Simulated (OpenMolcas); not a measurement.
# Dy²⁺ among point charges: CASSCF levels and susceptibility

Aim: the splitting of the states of Dy²⁺ in the field of 6 point charges, its lowest levels with spin-orbit coupling and its magnetic susceptibility.

The numbers are computed with OpenMolcas 26.06 (state-averaged CASSCF, spin-orbit coupling by RASSI with atomic mean-field integrals), except any that are marked as measured or tabulated.

## Step 1: The atom as given

```
Species                           : Dy²⁺ (dysprosium, Z = 66, 64 electrons)
Basis                             : ANO-RCC-VDZP [7s6p4d2f1g], 68 functions
Scalar Hamiltonian                : DKH2, point nucleus
Inactive shells                   : 1s 2s 2p 3s 3p 3d 4s 4p 4d 5s 5p
Active space                      : 10 electrons in 7 orbitals (4f)
Some configurations of this space : 4f¹⁰
Orbitals                          : optimised for the highest spin of each parity, averaged over all roots
```

The outer shells:

4f10
```
4f [↑↓][↑↓][↑↓][↑ ][↑ ][↑ ][↑ ]
```

The ion sits among 6 point charges of -2 e arranged as a trigonal antiprism (D3d), 2.6 Å from the ion, with a polar angle of 49.3° against the regular 54.74°.

Each step is its own input file, run in one work folder so that later steps find the files of earlier ones. Labels, J, g values, rates, χT and fits are worked out afterwards by a script from the matrices that RASSI stores. The input lists half of the charges; inversion (Group=XYZ) makes the rest.

## Step 2: One- and two-electron integrals

a.inp

```
&GATEWAY
Coord
1

Dy 0.0 0.0 0.0
Basis=ANO-RCC-VDZP
Group=XYZ
NoMove
AngMom=0.0 0.0 0.0
AMFI
XField
3 Angstrom 0
0.000000 1.970026 1.696761 -2.000000
1.706092 -0.985013 1.696761 -2.000000
1.706092 0.985013 -1.696761 -2.000000
&SEWARD
```

On the command line:

```sh
OMP_NUM_THREADS=1 MOLCAS_MEM=2252 MOLCAS_PROJECT=a pymolcas a.inp > a.log
```

What it wrote:

```text
Basis set label: DY.ANO-RCC...7S6P4D2F1G.

      Electronic valence basis set:
      ------------------
      Associated Effective Charge  66.000000 au
      Associated Actual Charge     66.000000 au
      Nuclear Model: Point charge

      Shell  nPrim  nBasis  Cartesian Spherical Contaminant
         s      25       7        X
         p      22       6        X
         d      15       4                 X
         f      11       2                 X
         g       4       1                 X
                  Relativistic Douglas-Kroll-Hess integrals:
                    - DKH order of Hamiltonian: 2
                    - DKH order of Properties : 0
                  Atomic mean-field integrals
```

## Step 3: Reference wave functions, quintets of even parity, 35 roots

a.inp

```
&RASSCF
FileOrb=start.orb
Symmetry=1
Spin=5
nActEl=10 0 0
Inactive=15 12
Ras2=0 7
CIRoot=35 35 1
SDav=35
CIMx=300
Iter=120 100
PrWF=0.3
OrbListing=Nothing
MaxOrb=0
>>> COPY $Project.JobIph JOB001
```

start.orb holds the contracted functions of the basis, ordered by shell, or the orbitals of the step before.

What it wrote, shortened:

```text
[...]
      Number of active orbitals                  7
[...]
      Spin quantum number                      2.0
[...]
      Active orbitals                            0   7
[...]
      Number of CSFs                            35
      Number of root(s) required                35
[...]
      Convergence after 11 iterations
[...]
      Natural orbitals and occupation numbers for root  1
      sym 2:   1.456973   1.687755   1.687756   1.000000   1.312244   1.312245   1.543027
      Natural orbitals and occupation numbers for root  2
      sym 2:   1.522389   1.674502   1.674503   1.002979   1.325229   1.325230   1.475169
      Natural orbitals and occupation numbers for root  3
      sym 2:   1.475158   1.523077   1.028512   1.956650   1.028728   1.478293   1.509582
::    RASSCF root number  1 Total energy: -12150.66051842
::    RASSCF root number  2 Total energy: -12150.66051377
::    RASSCF root number  3 Total energy: -12150.66026588
[...]
::    RASSCF root number 27 Total energy: -12150.54102157
::    RASSCF root number 28 Total energy: -12150.54102157
::    RASSCF root number 29 Total energy: -12150.54077393
::    RASSCF root number 30 Total energy: -12150.54011727
```

## Step 4: CASSCF: triplets of even parity, 162 roots

a.inp

```
&RASSCF
FileOrb=start.orb
Symmetry=1
Spin=3
nActEl=10 0 0
Inactive=15 12
Ras2=0 7
CIRoot=162 162 1
SDav=210
CIMx=300
Iter=120 100
PrWF=0.3
OrbListing=Nothing
MaxOrb=0
CIOnly
>>> COPY $Project.JobIph JOB002
```

What it wrote, shortened:

```text
[...]
      Number of active orbitals                  7
[...]
      Spin quantum number                      1.0
[...]
      Active orbitals                            0   7
[...]
      Number of CSFs                           210
      Number of root(s) required               162
[...]
      Natural orbitals and occupation numbers for root  1
      sym 2:   1.478987   1.409219   1.409219   1.412903   1.427071   1.427071   1.435528
      Natural orbitals and occupation numbers for root  2
      sym 2:   1.471635   1.413214   1.431773   1.414862   1.409080   1.402756   1.456679
      Natural orbitals and occupation numbers for root  3
      sym 2:   1.470586   1.400690   1.403678   1.411896   1.428261   1.430205   1.454683
::    RASSCF root number  1 Total energy: -12150.57089469
::    RASSCF root number  2 Total energy: -12150.57088698
::    RASSCF root number  3 Total energy: -12150.57088698
[...]
::    RASSCF root number 27 Total energy: -12150.53719653
::    RASSCF root number 28 Total energy: -12150.53719653
::    RASSCF root number 29 Total energy: -12150.53666642
::    RASSCF root number 30 Total energy: -12150.53660551
```

CIOnly: the orbitals of an earlier block are kept, and only the CI is solved.

## Step 5: CASSCF: singlets of even parity, 162 roots

a.inp

```
&RASSCF
FileOrb=start.orb
Symmetry=1
Spin=1
nActEl=10 0 0
Inactive=15 12
Ras2=0 7
CIRoot=162 162 1
SDav=196
CIMx=300
Iter=120 100
PrWF=0.3
OrbListing=Nothing
MaxOrb=0
CIOnly
>>> COPY $Project.JobIph JOB003
```

On the command line:

```sh
OMP_NUM_THREADS=1 MOLCAS_MEM=2252 MOLCAS_PROJECT=a pymolcas a.inp > a.log
```

What it wrote, shortened:

```text
[...]
      Number of active orbitals                  7
[...]
      Spin quantum number                      0.0
[...]
      Active orbitals                            0   7
[...]
      Number of CSFs                           196
      Number of root(s) required               162
[...]
      Natural orbitals and occupation numbers for root  1
      sym 2:   1.587065   1.304435   1.581729   1.043283   1.581731   1.304435   1.597323
      Natural orbitals and occupation numbers for root  2
      sym 2:   1.784244   1.602495   1.264616   1.105175   1.334144   1.366587   1.542740
      Natural orbitals and occupation numbers for root  3
      sym 2:   1.524800   1.268051   1.783197   1.104626   1.339550   1.361748   1.618029
::    RASSCF root number  1 Total energy: -12150.51789313
::    RASSCF root number  2 Total energy: -12150.51781245
::    RASSCF root number  3 Total energy: -12150.51781245
[...]
::    RASSCF root number 27 Total energy: -12150.48757327
::    RASSCF root number 28 Total energy: -12150.48757327
::    RASSCF root number 29 Total energy: -12150.48612901
::    RASSCF root number 30 Total energy: -12150.48612901
```

CIOnly: the orbitals of an earlier block are kept, and only the CI is solved.

## Step 6: RASSI: spin-orbit coupling between the states

a.inp

```
&RASSI
NrOfJobIphs=3 32 106 31
1 2 3 4 5 6 7 8 9 10 11 12 13 14 15 16 17 18 19 20 21 22 23 24 25 26 27
28 29 30 31 32
1 2 3 4 5 6 7 8 9 10 11 12 13 14 15 16 17 18 19 20 21 22 23 24 25 26 27
28 29 30 31 32 33 34 35 36 37 38 39 40 41 42 43 44 45 46 47 48 49 50 51
52 53 54 55 56 57 58 59 60 61 62 63 64 65 66 67 68 69 70 71 72 73 74 75
76 77 78 79 80 81 82 83 84 85 86 87 88 89 90 91 92 93 94 95 96 97 98 99
100 101 102 103 104 105 106
1 2 3 4 5 6 7 8 9 10 11 12 13 14 15 16 17 18 19 20 21 22 23 24 25 26 27
28 29 30 31
IphNames
JOB001
JOB002
JOB003
EJob
SpinOrbit
DIPRint=1.0
SOCoupling=1000.0
Subsets=2
Property=9
'ANGMOM' 1 'ANGMOM' 2 'ANGMOM' 3 'MLTPL  1' 1 'MLTPL  1' 2 'MLTPL  1' 3
'AMFI' 1 'AMFI' 2 'AMFI' 3
SOProperty=3
'ANGMOM' 1 'ANGMOM' 2 'ANGMOM' 3
```

On the command line:

```sh
OMP_NUM_THREADS=1 MOLCAS_MEM=2252 MOLCAS_PROJECT=a pymolcas a.inp > a.log
```

What it wrote:

```text
SPIN-FREE ENERGIES:
  (Shifted by EMIN (a.u.) =     -12150.6605184218)

 SF State       Relative EMIN(au)   Rel lowest level(eV)    D:o, cm**(-1)      L_eff

     1             0.0000000000        0.0000000000              0.0000         6.0
     2             0.0000046537        0.0001266337              1.0214         6.0
     3             0.0002525371        0.0068718848             55.4255         6.0
     4             0.0002525371        0.0068718848             55.4255         6.0
     5             0.0006996492        0.0190384254            153.5553         6.0
     6             0.0006996492        0.0190384254            153.5553         6.0
     7             0.0013647398        0.0371364619            299.5258         6.0
     8             0.0013974933        0.0380277311            306.7143         6.0
     9             0.0019158182        0.0521320703            420.4735         6.0
    10             0.0019158182        0.0521320703            420.4735         6.0
    11             0.0022720187        0.0618247778            498.6505         6.0
    12             0.0022720195        0.0618247998            498.6506         6.0
    13             0.0023999047        0.0653047338            526.7182         6.0
    14             0.0745741384        2.0292656835          16367.1315         3.0
    15             0.0745798022        2.0294198045          16368.3746         3.0
    16             0.0745798027        2.0294198186          16368.3747         3.0
    17             0.0753786589        2.0511578014          16543.7034         3.0
    18             0.0753786602        2.0511578371          16543.7037         3.0
    19             0.0758164020        2.0630693992          16639.7769         0.0
    20             0.0779631791        2.1214861803          17110.9400         3.0
    21             0.0780173262        2.1229595966          17122.8239         3.0
    33             0.0896237289        2.4387859034          19670.1349         7.0
    34             0.0896314382        2.4389956853          19671.8269         7.0
    35             0.0896314382        2.4389956853          19671.8269         7.0
    36             0.0896599417        2.4397713054          19678.0827         7.0
    37             0.0896599417        2.4397713054          19678.0827         7.0
    38             0.0896844743        2.4404388698          19683.4669         7.0
    39             0.0897972170        2.4435067553          19708.2111         7.0
    40             0.0898144769        2.4439764211          19711.9992         7.0
    41             0.0898144769        2.4439764211          19711.9992         7.0
    42             0.0898613479        2.4452518462          19722.2862         7.0
    43             0.0898613479        2.4452518462          19722.2862         7.0
    44             0.0899672672        2.4481340565          19745.5328         7.0
    45             0.0899700892        2.4482108484          19746.1522         7.0
    46             0.0901734961        2.4537458316          19790.7948         7.0
    47             0.0901734961        2.4537458316          19790.7948         7.0
    48             0.1132650780        3.0820997870          24858.8113         5.0
    49             0.1132650780        3.0820997870          24858.8113         5.0
    50             0.1136241188        3.0918697826          24937.6116         5.0
    51             0.1136241188        3.0918697826          24937.6116         5.0
Eigenvalues of complex Hamiltonian:
   -----------------------------------
  (Shifted by EMIN (a.u.) =     -12150.6605184218)

 SO State       Relative EMIN(au)   Rel lowest level(eV)    D:o, cm**(-1)     J-value

     1            -0.0299355701        0.0000000000              0.0000         2.9
     2            -0.0299355701        0.0000000000              0.0000         2.9
     3            -0.0297982704        0.0037361155             30.1338         4.6
     4            -0.0297982704        0.0037361155             30.1338         4.6
     5            -0.0295472725        0.0105661142             85.2215         5.7
     6            -0.0295459140        0.0106030827             85.5196         5.7
     7            -0.0291445278        0.0215253567            173.6137         6.2
     8            -0.0291445278        0.0215253566            173.6137         6.2
     9            -0.0287506662        0.0322428780            260.0563         6.9
    10            -0.0287506662        0.0322428780            260.0563         6.9
    11            -0.0284011884        0.0417526522            336.7579         7.3
    12            -0.0283919302        0.0420045809            338.7898         7.4
    13            -0.0281101552        0.0496720684            400.6322         7.7
    14            -0.0281101551        0.0496720722            400.6323         7.7
    15            -0.0279238025        0.0547429841            441.5319         7.9
    16            -0.0279238018        0.0547430041            441.5321         7.9
    17            -0.0278591035        0.0565035349            455.7317         8.0
    18            -0.0105279869        0.5281072410           4259.4722         2.3
    19            -0.0105279869        0.5281072410           4259.4722         2.3
    20            -0.0102942193        0.5344683833           4310.7782         4.1
    21            -0.0102939137        0.5344766986           4310.8453         4.1
    22            -0.0099736876        0.5431904944           4381.1268         5.1
    23            -0.0099736876        0.5431904944           4381.1268         5.1
    24            -0.0096088236        0.5531189505           4461.2052         5.8
    25            -0.0096088236        0.5531189500           4461.2052         5.8
    26            -0.0092762454        0.5621688632           4534.1977         6.4
    27            -0.0092463070        0.5629835285           4540.7684         6.3
    28            -0.0089737056        0.5704013906           4600.5975         6.7
    29            -0.0089737053        0.5704013979           4600.5975         6.7
    30            -0.0087826337        0.5756007211           4642.5329         6.9
    31            -0.0087826330        0.5756007407           4642.5331         6.9
    32            -0.0087153476        0.5774316693           4657.3005         7.0
    33             0.0038105984        0.9182800235           7406.4279         2.0
    34             0.0038106701        0.9182819757           7406.4436         2.0
    35             0.0041379026        0.9271864251           7478.2628         3.7
    36             0.0041379026        0.9271864251           7478.2628         3.7
    37             0.0045247381        0.9377127562           7563.1634         4.7
    38             0.0045247381        0.9377127555           7563.1634         4.7
    39             0.0048742845        0.9472243989           7639.8800         5.3
    40             0.0049213148        0.9485041567           7650.2020         5.3
    41             0.0052171467        0.9565541537           7715.1296         5.7
Weights of the five most important spin-orbit-free states for each spin-orbit state.

 SO State  Total energy (au)           Spin-free states, spin, and weights
 -------------------------------------------------------------------------------------------------------
    1        -0.029936       2 2.0  0.4486    1 2.0  0.4478   46 1.0  0.0194   47 1.0  0.0194    5 2.0  0.0183
    2        -0.029936       2 2.0  0.4486    1 2.0  0.4478   47 1.0  0.0194   46 1.0  0.0194    6 2.0  0.0183
    3        -0.029798       3 2.0  0.3350    4 2.0  0.3350    1 2.0  0.1305    2 2.0  0.1301    6 2.0  0.0171
    4        -0.029798       4 2.0  0.3350    3 2.0  0.3350    1 2.0  0.1305    2 2.0  0.1301    5 2.0  0.0171
    5        -0.029547       5 2.0  0.2448    6 2.0  0.2448    4 2.0  0.1971    3 2.0  0.1971    1 2.0  0.0629
    6        -0.029546       6 2.0  0.2455    5 2.0  0.2455    3 2.0  0.1966    4 2.0  0.1966    2 2.0  0.0624
    7        -0.029145       5 2.0  0.2071    6 2.0  0.2071    8 2.0  0.1906    7 2.0  0.1896    4 2.0  0.1317
    8        -0.029145       6 2.0  0.2071    5 2.0  0.2071    8 2.0  0.1906    7 2.0  0.1896    3 2.0  0.1317
    9        -0.028751       8 2.0  0.2157    7 2.0  0.2130    6 2.0  0.1557   10 2.0  0.1296    9 2.0  0.1296
   10        -0.028751       8 2.0  0.2157    7 2.0  0.2130    5 2.0  0.1557    9 2.0  0.1296   10 2.0  0.1296
   11        -0.028401       7 2.0  0.2706    9 2.0  0.2061   10 2.0  0.2061   11 2.0  0.0865   12 2.0  0.0865
   12        -0.028392       8 2.0  0.2777   10 2.0  0.2052    9 2.0  0.2052   11 2.0  0.0840   12 2.0  0.0840
```

These steps took 96 s in all on 1 thread of Intel Xeon Platinum 8259CL at 2.50GHz (Skylake/Cascade Lake), shared host.

Spin-free states, with their symmetry labels:

```tsv
state	degeneracy	E (cm-1)	free-ion L (%)
5A2	1	0	I (100)
5A1	1	1	I (100)
5E	2	55	I (100)
5E	2	154	I (100)
5A2	1	300	I (100)
5A1	1	307	I (100)
5E	2	420	I (100)
5E	2	499	I (100)
5A1	1	527	I (100)
5A2	1	16367	F (100)
5E	2	16368	F (100)
5E	2	16544	F (99)
5A1	1	16640	S (100)
5A1	1	17111	F (99)
5A2	1	17123	F (100)
3A2	1	19670	K (100)
3E	2	19672	K (100)
3E	2	19678	K (100)
3A1	1	19683	K (100)
3A2	1	19708	K (100)
3E	2	19712	K (100)
3E	2	19722	K (100)
3A1	1	19746	K (100)
3A2	1	19746	K (100)
```

With spin-orbit coupling:

| E (cm-1) | Degeneracy | Label | 2S+1 | J | abs mJ (%) | g |
| --- | --- | --- | --- | --- | --- | --- |
| 0.0 | 2 | E | 5 | 8.00 | 8 (91) | 0.00 0.00 19.26 |
| 30.1 | 2 | E | 5 | 8.00 | 7 (91) | 0.00 0.00 16.77 |
| 85.2 | 1 | A2 | 5 | 8.00 | 6 (93) |  |
| 85.5 | 1 | A1 | 5 | 8.00 | 6 (93) |  |
| 173.6 | 2 | E | 5 | 8.00 | 5 (86) | 0.00 0.00 12.58 |
| 260.1 | 2 | E | 5 | 8.00 | 4 (87) | 0.00 0.00 10.14 |
| 336.8 | 1 | A2 | 5 | 8.00 | 3 (93) |  |
| 338.8 | 1 | A1 | 5 | 8.00 | 3 (85) |  |
| 400.6 | 2 | E | 5 | 8.00 | 2 (90) | 0.00 0.00 5.07 |
| 441.5 | 2 | E | 5 | 8.00 | 1 (91) | 0.00 0.00 2.54 |
| 455.7 | 1 | A1 | 5 | 8.00 | 0 (92) |  |
| 4259 | 2 | E | 5 | 7.00 | 7 (98) | 0.00 0.00 16.36 |
| 4311 | 1 | A2 | 5 | 7.00 | 6 (97) |  |
| 4311 | 1 | A1 | 5 | 7.00 | 6 (97) |  |
| 4381 | 2 | E | 5 | 7.00 | 5 (97) | 0.00 0.00 11.50 |
| 4461 | 2 | E | 5 | 7.00 | 4 (95) | 0.00 0.00 9.18 |
| 4534 | 1 | A2 | 5 | 7.00 | 3 (90) |  |
| 4541 | 1 | A1 | 5 | 7.00 | 3 (97) |  |
| 4601 | 2 | E | 5 | 7.00 | 2 (93) | 0.00 0.00 4.58 |
| 4643 | 2 | E | 5 | 7.00 | 1 (93) | 0.00 0.00 2.29 |
| 4657 | 1 | A2 | 5 | 7.00 | 0 (93) |  |
| 7406 | 2 |  | 5 | 6.00 | 6 (100) | 0.00 0.00 12.88 |
| 7478 | 2 | E | 5 | 6.00 | 5 (99) | 0.00 0.00 10.66 |
| 7563 | 2 | E | 5 | 6.00 | 4 (98) | 0.00 0.00 8.39 |

The table of states holds 24 of 110 computed; the rest, higher up, is left out. Principal g values are given for doublets only; a zero marks a field direction without first-order Zeeman splitting.

Powder χT (cm³ K/mol): 11.78 at 2 K, 12.04 at 5 K, 12.44 at 10 K, 12.90 at 20 K, 13.36 at 50 K, 13.63 at 100 K, 13.75 at 150 K, 13.82 at 200 K, 13.86 at 250 K, 13.89 at 300 K.

Orbitals of the lowest block (energies include the constant potential of the surroundings):

```tsv
shell	space	energy (hartree)	mean occupation	⟨r²⟩ (bohr²)
1s	inactive	-1981.8377	2.000	0.000576
2s	inactive	-333.1206	2.000	0.00943
2p	inactive	-295.9353	6.000	0.00764
3s	inactive	-74.5654	2.000	0.0624
3p	inactive	-62.8449	6.000	0.0626
3d	inactive	-47.3971	10.000	0.0527
4s	inactive	-14.0853	2.000	0.318
4p	inactive	-10.1173	6.000	0.359
4d	inactive	-4.5244	10.000	0.436
4f	RAS2		10.000	0.890
5s	inactive	-0.2413	2.000	2.00
5p	inactive	0.7874	6.000	2.75
```

## Step 7: Summary of results

| quantity | value |
| --- | --- |
| method | CASSCF |
| spin-free ground state | 5A2, 1-fold in its orbital part |
| first state of the same spin within the active space | 5A1 at 1.02 cm⁻¹ |
| lowest level | 2-fold E, g = 0.00, 0.00, 19.26 |
| next level | 30.1 cm⁻¹ |
| χT at 300 K | 13.89 cm³ K/mol |
| effective moment at 300 K | 10.54 μB |

The spin-free ground state (5A2) comes to 100 % from free-ion I terms and keeps the highest spin of the shell. The triplets, singlets rest on orbitals optimised for another spin in at least one step, which raises them against the optimised states. Not all states of the active space went into the spin-orbit step. High states of lower spin are left out of the spin-orbit mixing, and CASSCF puts spin-flip levels too high. This is an electrostatic model: the charges have no orbitals.
